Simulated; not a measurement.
**RbBiOs: a trial structure relaxed**

The task: take a trial cell of RbBiOs to zero force and stress.

Computed with an electronic-structure code (DFT PBE, scalar-relativistic, plane waves, PAW, unless a step's input says otherwise).

1 further run of the same task is left out (it didn't finish).

## (1) The starting structure

Symmetry: P4mm, No. 99, tetragonal system. The conventional cell has a = 4.175 Å, b = 4.175 Å, c = 19.000 Å, α = 90.00°, β = 90.00°, γ = 90.00°. Rb (site symmetry 4mm) has 4 Os at 3.56 Å and 4 Bi at 3.59 Å as nearest neighbours. Bi (site symmetry 4mm) is surrounded by 4 Rb at 3.59 Å and 1 Os at 4.04 Å. Os (site symmetry 4mm) is surrounded by 4 Rb at 3.56 Å and 1 Bi at 4.04 Å.

As a file:

```
CELL_PARAMETERS angstrom
4.17540 0.00000 0.00000
0.00000 4.17540 0.00000
0.00000 0.00000 19.00000
ATOMIC_POSITIONS crystal
Rb 0.00000 0.00000 0.50126
Bi 0.50000 0.50000 0.39369
Os 0.50000 0.50000 0.60631
```

The cell is invented: The dimensions are guesses.

It is a sheet, periodic along a and b, with vacuum along c; volumes and pressures of the box carry no meaning, and space groups named for it are those of the box.

## (2) Probe: one point on a coarse mesh

input.yaml

```yaml
crystal:
  lattice:
    - [4.17539625, 0.0, 0.0]
    - [0.0, 4.17539625, 0.0]
    - [0.0, 0.0, 19.0]
  atoms:
    - { symbol: Rb, position: [0.0, 0.0, 0.50126316] }
    - { symbol: Bi, position: [0.5, 0.5, 0.39369376] }
    - { symbol: Os, position: [0.5, 0.5, 0.60630624] }
  periodic: [true, true, false]
basis:
  ecutwfc: 420
kpoints:
  mp_grid: { grid: [4, 4, 1] }
hamiltonian:
  xc: pbe
scf:
  occupations: { method: gaussian, width: 0.1 }
  lower_state_search: "off"
output:
  forces: true
  stress: true
  eigenvalues: true
```

Started as:

```bash
$ dft run input.yaml --threads 1 --pin off --max-ram 2048MiB --backend cpu --events-out ev --progress --plain --runs-dir out
```

Output, shortened:

```text
Warning: crystal.periodic: the lattice vector that does not repeat stood 0.000° off the slab's normal, 19.000 Å along it as the deck builds it. The run solves the slab on a vector along the normal, 31.879 Å long, with every atom where it was (on the deck's vector they left 14.96 Å outside [...]
Warning: RAYON_NUM_THREADS=1 ignored (pool sized by the plan → 1); use --threads N
[...]
Pseudopotentials: kind: paw
Pseudopotential: Rb, paw, valence charge 9, recommended cutoff 420 eV (normal), Rb.paw
Pseudopotential: Bi, paw, valence charge 15, recommended cutoff 420 eV (normal), Bi.paw
Pseudopotential: Os, paw, valence charge 16, recommended cutoff 420 eV (normal), Os.paw
Functional definition: PBE
[...]
Crystal: 3 atoms, lattice volume = 555.781 Å³
[...]
SCF iter   1: F=—  HF=-27039.823448 eV  |F-HF|=—  |Δ(HF+E_count)|=         —  Δρ=1.05e-2  dr2=5.97e0  ethr=1.77e-3  ⟨swp⟩=10.8  Hψ=877  notcnv=0
[...]
SCF iter  11: F=-27039.749335 eV  HF=-27039.749335 eV  |F-HF|=7.08e-9  |Δ(HF+E_count)|=   9.52e-8  Δρ=1.48e-6  dr2=1.54e-8  ethr=2.50e-10  ⟨swp⟩=9.7  Hψ=757  notcnv=0
[...]
SCF converged after 11 iterations
Free energy (F): -27039.749335 eV
[...]
E sigma→0 (E₀):  -27039.707067 eV
Entropy (-TS):   -0.084535 eV (-28.178 meV/atom)
Fermi energy:    -4.753490 eV
[...]
--- Forces (eV/Å), atoms counted from 1 ---
  atom   1  Rb     0.00000000     0.00000000     0.59175924
  atom   2  Bi     0.00000000    -0.00000000     0.36945875
  atom   3  Os    -0.00000000    -0.00000000    -0.96121985
[...]
--- 2D stress c σ (N/m, compression-positive) ---
       -2.423477       0.000000       0.000000
        0.000000      -2.423477       0.000000
        0.000000       0.000000       0.000000
  P = ½ c Tr σ = -2.4235 N/m
--- Band table (eV; the first three rows and the last of 6) ---
[... band rows left out ...]
[...]
```

It took 5 s on 1 thread of Intel Xeon 6975P-C (Granite Rapids), shared host; peak memory 0.59 GiB.

From the probe: largest force 0.96 eV/Å, gap on this mesh none (metal). A guess like this is first relaxed loosely on the coarse mesh.

(Continued in part 2 of 3.)
